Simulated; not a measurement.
# ZnO₂: a line through a two-coordinate scan, part 2 of 3

Aim: follow the energy of ZnO₂ (Pa-3, No. 205; 12 atoms in the cell) along one coordinate, shift of O5 along [1 0 0], with the other held at shift of O5 along [0 0 1] = 0.327 Å.

DFT PBE, scalar-relativistic, plane waves, PAW.

### 7 Point (0.000 Å, 0.327 Å)

input.yaml

```yaml
crystal:
  lattice:
    - [4.9482654071, 0.0, 0.0]
    - [0.0, 4.9482654071, 0.0]
    - [0.0, 0.0, 4.9482654071]
  atoms:
    - { symbol: Zn, position: [0.0, 0.5, 0.5] }
    - { symbol: Zn, position: [0.5, 0.5, 0.0] }
    - { symbol: Zn, position: [0.5, 0.0, 0.5] }
    - { symbol: Zn, position: [0.0, 0.0, 0.0] }
    - { symbol: O, position: [0.4128786629, 0.0871213371, 0.9789017989] }
    - { symbol: O, position: [0.0871213371, 0.9128786629, 0.4128786629] }
    - { symbol: O, position: [0.9128786629, 0.4128786629, 0.0871213371] }
    - { symbol: O, position: [0.5871213371, 0.5871213371, 0.5871213371] }
    - { symbol: O, position: [0.4128786629, 0.4128786629, 0.4128786629] }
    - { symbol: O, position: [0.0871213371, 0.5871213371, 0.9128786629] }
    - { symbol: O, position: [0.9128786629, 0.0871213371, 0.5871213371] }
    - { symbol: O, position: [0.5871213371, 0.9128786629, 0.0871213371] }
basis:
  ecutwfc: 420
kpoints:
  mp_grid: { grid: [6, 6, 6] }
hamiltonian:
  xc: pbe
  pseudopotentials: { kind: paw, paw: { folder: soft_1 } }
scf:
  occupations: { method: gaussian, width: 0.05 }
output:
  forces: true
  stress: true
  eigenvalues: true
  write_density: true
  write_potential: true
  elf: true
  volumetric_format: npy
```

Command:

```console
$ dft run input.yaml --threads 4 --pin off --max-ram 8192MiB --backend cpu --events-out ev --progress --plain --runs-dir out
```

The program printed:

```text
Warning: RAYON_NUM_THREADS=4 ignored (pool sized by the plan → 4); use --threads N
Engine: dft, aarch64-unknown-linux-gnu
Pseudopotentials: kind: paw
Pseudopotential: Zn, paw, valence charge 12, recommended cutoff 420 eV (normal), <dir>
Pseudopotential: O, paw, valence charge 6, recommended cutoff 420 eV (normal), <dir>
Functional definition: PBE
  parameter kappa = 0.804
  parameter beta = 0.06672455060314922
  exchange = pbe_x(kappa = kappa, mu = beta*pi^2/3)
  correlation = pbe_c(beta = beta)
Crystal: 12 atoms, lattice volume = 121.160 Å³
Basis set: ecut = 420 eV, 2373 PW (Γ), exchange–correlation on 72×72×72 points (8 copies of the dense FFT grid, shifted against one another)
Bands: 60, of which v1, the nominal top of the filled ones, is band 48 counted from 1 (47 counted from 0)
Symmetry: 1 space group operations
Space group: P1 (ITA 1), of the structure as read, at distance tolerance 4.9e-5 Å
k-points: 112 of 216 (time reversal used)
Non-local potential: Zn, projectors of the file, l = 0: 2, l = 1: 2, l = 2: 3, l = 3: 1
Non-local potential: O, projectors of the file, l = 0: 2, l = 1: 2, l = 2: 1
PAW form: soft (Blöchl's): semilocal exchange-correlation on the pseudo side does not see the compensation charge
PAW one-centre angular grid: Zn, 590 points (default); XC on 64 Gauss nodes
PAW one-centre angular grid: O, 110 points (default); XC on 64 Gauss nodes
Initial density: superposition of atomic densities (chi_scale 0.1, normalization cell, long waves kept (reshape's long-wave potential 0.03 eV rms))
Initial wavefunctions: pseudopotential atomic-orbital guess
Functional: x = pbe(κ = 0.804, μ = 0.2195149727645171), c = pbe(β = 0.06672455060314922)
SCF iter   1: F=—  HF=-17811.443296 eV  |F-HF|=—  |Δ(HF+E_count)|=         —  Δρ=1.72e-1  dr2=2.07e1  ethr=3.10e-3  ⟨swp⟩=6.2  Hψ=26256  notcnv=0  defer=63
preconditioner: auto → Resta (q_TF=auto, 2.624 Å⁻¹)  ε∞=5.9  [insulator: Δε(μ)=1.794 eV  Ē_g=14.923 eV  σ=0.050 eV  W_gap=1.00  n_scr=32 (ndim 8)  ℏωp=33.1 eV  f_vac=0.000  D(μ)=0.00/eV (n_scr^D=0)  ε∞_Penn≈5.9]
SCF iter   2: F=—  HF=-17805.143931 eV  |F-HF|=—  |Δ(HF+E_count)|=    6.30e0  Δρ=6.13e-2  dr2=2.66e0  ethr=3.10e-3  ⟨swp⟩=3.0  Hψ=13803  notcnv=0  defer=583
SCF iter   3: F=—  HF=-17803.934244 eV  |F-HF|=—  |Δ(HF+E_count)|=    1.21e0  Δρ=2.88e-2  dr2=7.08e-1  ethr=2.78e-3  ⟨swp⟩=2.1  Hψ=12589  notcnv=0  defer=588
SCF iter   4: F=—  HF=-17803.779457 eV  |F-HF|=—  |Δ(HF+E_count)|=   1.55e-1  Δρ=1.18e-2  dr2=6.42e-2  ethr=7.38e-4  ⟨swp⟩=3.0  Hψ=11589  notcnv=0  defer=588
SCF iter   5: F=—  HF=-17803.825561 eV  |F-HF|=—  |Δ(HF+E_count)|=   4.61e-2  Δρ=2.31e-3  dr2=4.95e-3  ethr=6.69e-5  ⟨swp⟩=2.1  Hψ=12803  notcnv=0  defer=584
SCF iter   6: F=—  HF=-17803.825471 eV  |F-HF|=—  |Δ(HF+E_count)|=   8.98e-5  Δρ=7.92e-4  dr2=4.91e-4  ethr=5.15e-6  ⟨swp⟩=2.0  Hψ=10578  notcnv=0  defer=584
SCF iter   7: F=—  HF=-17803.825888 eV  |F-HF|=—  |Δ(HF+E_count)|=   4.17e-4  Δρ=3.51e-4  dr2=9.53e-5  ethr=5.11e-7  ⟨swp⟩=2.0  Hψ=10522  notcnv=0  defer=584
SCF iter   8: F=—  HF=-17803.825778 eV  |F-HF|=—  |Δ(HF+E_count)|=   1.10e-4  Δρ=2.19e-4  dr2=2.92e-5  ethr=9.93e-8  ⟨swp⟩=2.0  Hψ=10632  notcnv=0  defer=584
SCF iter   9: F=—  HF=-17803.825772 eV  |F-HF|=—  |Δ(HF+E_count)|=   6.64e-6  Δρ=6.42e-5  dr2=2.76e-6  ethr=3.04e-8  ⟨swp⟩=2.0  Hψ=10347  notcnv=0  defer=584
SCF iter  10: F=-17803.825772 eV  HF=-17803.825772 eV  |F-HF|=1.70e-9  |Δ(HF+E_count)|=   6.81e-7  Δρ=1.07e-5  dr2=9.36e-8  ethr=1.04e-10  ⟨swp⟩=15.3  Hψ=56256  notcnv=0
SCF 1 converged in 10 iterations: F = -17803.825772 eV  dr2 = 9.36e-8
SCF converged after 10 iterations
Free energy (F): -17803.825772 eV
Harris-Foulkes:  -17803.825772 eV  (|F-HF|=1.70e-9)
Internal energy: -17803.825772 eV  (E = F + TS)
E sigma→0 (E₀):  -17803.825772 eV
Fermi energy:    9.455242 eV
--- Per-component energies (eV) ---
  E_band       = 105.657614
  E_kinetic    = 1921.341158
  E_local      = -9654.225303  (includes V_loc(G=0)·N_el)
  E_nonlocal   = 3729.889941
  E_hartree    = 3537.290878
  E_xc         = -876.803332
  E_vxc        = -922.384908  (∫ρ·V_xc dr)
  E_paw        = -8902.629687  (= ΣΔE_a)
  E_vpaw       = -2043.543968  (= ΣTr[D̂ρ^β])
  E_aug_tail   = 0.004789  (compensation charges beyond the density's cutoff)
  E_ewald      = -7558.694217
  E_smearing   = -0.000000  (= −TS)
  E_closure    = 0.000000  (closes the sum)
  Σ components = -17803.825772   (vs F -17803.825772, Δ=0.00e0)
--- Forces (eV/Å), atoms counted from 1 ---
  atom   1  Zn     0.01259098     0.01268405    -0.02358727
  atom   2  Zn     0.05410451     0.04014887     0.04937261
  atom   3  Zn     0.00977182    -0.01721354     0.13333957
  atom   4  Zn    -0.03302801    -0.03203584     0.06585791
  atom   5  O     -3.13832534     3.12225472    -3.74376972
  atom   6  O      0.00797398    -0.04843835     0.36841051
  atom   7  O      0.00549382     0.04418422     0.00997697
  atom   8  O     -0.04165949     0.09252484     0.29760303
  atom   9  O      0.05632949    -0.06237169     0.24017129
  atom  10  O      0.03018061    -0.05456586    -0.06024136
  atom  11  O     -0.07182081     0.00537146     0.12056043
  atom  12  O      3.10837373    -3.10252514     2.54231387
  max |Σ_I F_I| component: 1.77e-5 eV/Å
--- Stress (GPa, compression-positive) ---
        2.991566      -2.989833       2.880740
       -2.989833       3.268906      -2.860974
        2.880739      -2.860974       2.859258
  P = ⅓ Tr σ = 3.0399 GPa (30.399 kbar)
--- Band table (eV; the first three rows and the last of 112) ---
  k-point 0: bands = ["-15.4263", "-13.8052", "-13.3384", "-13.2946", "-7.7345", "-7.6874", "-7.4609", "-6.5483", "0.2033", "0.6598", "0.7294", "0.7803", "1.4878", "1.5197", "1.8601", "2.2021", "2.2753", "2.2938", "2.3356", "2.3874", "2.4944", "2.5928", "2.7485", "2.8166", "2.8327", "2.9275", "2.9436", "3.0004", "3.0137", "3.0460", "3.0721", "3.0954", "3.1152", "3.1473", "3.3589", "3.3840", "3.4784", "3.5613", "3.6216", "3.9268", "5.0284", "5.0675", "5.4223", "7.8891", "8.0014", "8.0412", "8.4452", "8.6088", "10.8650", "11.4162", "11.4993", "11.6160", "14.2044", "14.3308", "15.0064", "15.3165", "17.8251", "17.9551", "18.3886", "19.0051"]
  k-point 1: bands = ["-15.4192", "-13.7807", "-13.3381", "-13.3148", "-7.7417", "-7.6848", "-7.4880", "-6.5618", "0.1776", "0.6135", "0.6741", "0.7449", "1.4623", "1.5332", "1.7477", "2.0309", "2.1885", "2.2440", "2.3444", "2.3837", "2.4601", "2.5349", "2.7220", "2.7967", "2.8191", "2.8545", "2.9613", "2.9980", "3.0162", "3.0432", "3.0850", "3.1398", "3.1533", "3.1763", "3.3808", "3.5106", "3.6554", "3.7445", "3.8591", "4.0701", "5.2219", "5.3238", "5.4780", "7.8037", "7.8398", "8.0037", "8.2447", "8.5766", "10.6200", "11.4164", "11.5391", "11.9047", "14.0181", "14.4563", "14.8759", "15.3059", "17.6552", "17.8660", "18.2583", "18.4192"]
  k-point 2: bands = ["-15.4049", "-13.7201", "-13.3885", "-13.3160", "-7.7569", "-7.6682", "-7.5526", "-6.5877", "0.1157", "0.4180", "0.6115", "0.7085", "1.4292", "1.5817", "1.6592", "1.7641", "2.0316", "2.1915", "2.2924", "2.3838", "2.4144", "2.5957", "2.6169", "2.7663", "2.8184", "2.8492", "2.9644", "2.9921", "3.0132", "3.0186", "3.1218", "3.1423", "3.2199", "3.3286", "3.4474", "3.5431", "3.7149", "3.9377", "4.2491", "4.5752", "5.5510", "5.9062", "6.0013", "7.2615", "7.4569", "7.8482", "7.9736", "8.5171", "10.5575", "11.1978", "11.5575", "12.3668", "13.7396", "14.5112", "14.6706", "15.2567", "17.1401", "17.6060", "18.0912", "18.2815"]
  k-point 111: bands = ["-15.3532", "-13.4694", "-13.4242", "-13.3924", "-7.8871", "-7.8426", "-7.8038", "-6.8089", "0.4286", "0.4699", "0.6704", "0.7573", "0.9565", "1.3933", "1.4589", "1.4833", "1.5330", "1.5509", "1.5660", "1.6136", "2.8008", "2.8272", "2.9120", "2.9669", "2.9677", "3.0200", "3.0411", "3.0565", "3.0686", "3.0851", "3.1127", "3.1486", "3.9261", "3.9597", "4.0504", "4.0715", "5.1469", "5.3554", "5.5622", "5.6052", "6.0288", "6.0894", "6.1322", "6.1777", "6.2505", "6.2623", "6.9849", "7.3773", "11.5555", "11.6621", "11.6971", "13.3974", "13.8267", "14.3691", "14.5186", "15.0101", "15.0481", "15.0613", "15.5182", "16.2525"]
```

It took 67 s on 4 threads of Arm Neoverse N1, shared host; peak memory 0.84 GiB.

Density in a lattice plane of the grid's cell (edges 4.95 and 4.95 Å, at 0.000 of the third edge), which holds Zn and O.

Ten even steps from '0' (0.07 e/Å³) to '9' (46.84 e/Å³):
```
531000000000000000000013
100000000000000000000000
000000000000000000000000
000000000000000000000000
000000000000000000000000
000000000000000000000000
000000000000000000000000
000000000000000000000000
000000000013431000000000
000000000015851000000000
000000000013431000000000
000000000000000000000000
000000000000000000000000
000000000000000000000000
000000000000000000000000
000000000000000000000000
000000000010000000000000
100000000111000000000000
531000000111000000000013
961000000000000000000016
```
Columns run along the first of these edges and rows up along the second, over one cell in 24 and 20 even steps from the bottom left corner. Atoms in the plane (fractional): Zn at (0.50, 0.50), Zn at (0.00, 0.00), O at (0.41, 0.09).

ELF in the same plane.

Values, 12 rows by 12 columns:
```
0.01 0.05 0.13 0.20 0.41 0.34 0.59 0.72 0.87 0.58 0.14 0.05
0.13 0.13 0.10 0.05 0.04 0.23 0.75 0.87 0.85 0.51 0.10 0.13
0.37 0.57 0.52 0.18 0.05 0.14 0.40 0.59 0.51 0.16 0.04 0.13
0.76 0.86 0.86 0.54 0.10 0.12 0.12 0.12 0.10 0.05 0.04 0.25
0.64 0.69 0.86 0.59 0.12 0.06 0.01 0.06 0.12 0.14 0.26 0.29
0.68 0.60 0.74 0.39 0.12 0.02 0.00 0.02 0.12 0.39 0.74 0.60
0.64 0.29 0.26 0.14 0.12 0.06 0.01 0.06 0.12 0.59 0.86 0.69
0.76 0.25 0.04 0.04 0.10 0.12 0.12 0.12 0.10 0.53 0.86 0.86
0.37 0.13 0.04 0.16 0.53 0.68 0.54 0.21 0.05 0.19 0.53 0.57
0.13 0.13 0.10 0.53 0.78 0.80 0.83 0.41 0.04 0.05 0.11 0.13
0.01 0.05 0.14 0.67 0.78 0.34 0.57 0.34 0.21 0.13 0.13 0.05
0.00 0.02 0.13 0.52 0.84 0.63 0.70 0.62 0.77 0.38 0.13 0.01
```
Columns run along the first of these edges and rows up along the second, over one cell in 12 and 12 even steps from the bottom left corner. Atoms in the plane (fractional): Zn at (0.50, 0.50), Zn at (0.00, 0.00), O at (0.41, 0.09).

Both are smooth fields of the valence electrons: close to the nuclei they are not physical.

The highest ELF values outside the cores: 0.89 in the shell around O, 0.6 Å from O; 0.89 on the O–Zn line, 0.7 Å from O; 0.89 beside O, off the lines to its neighbours, 0.7 Å from O.

That is 0.65 eV from the zero.

(Part 2 of 3 ends here.)
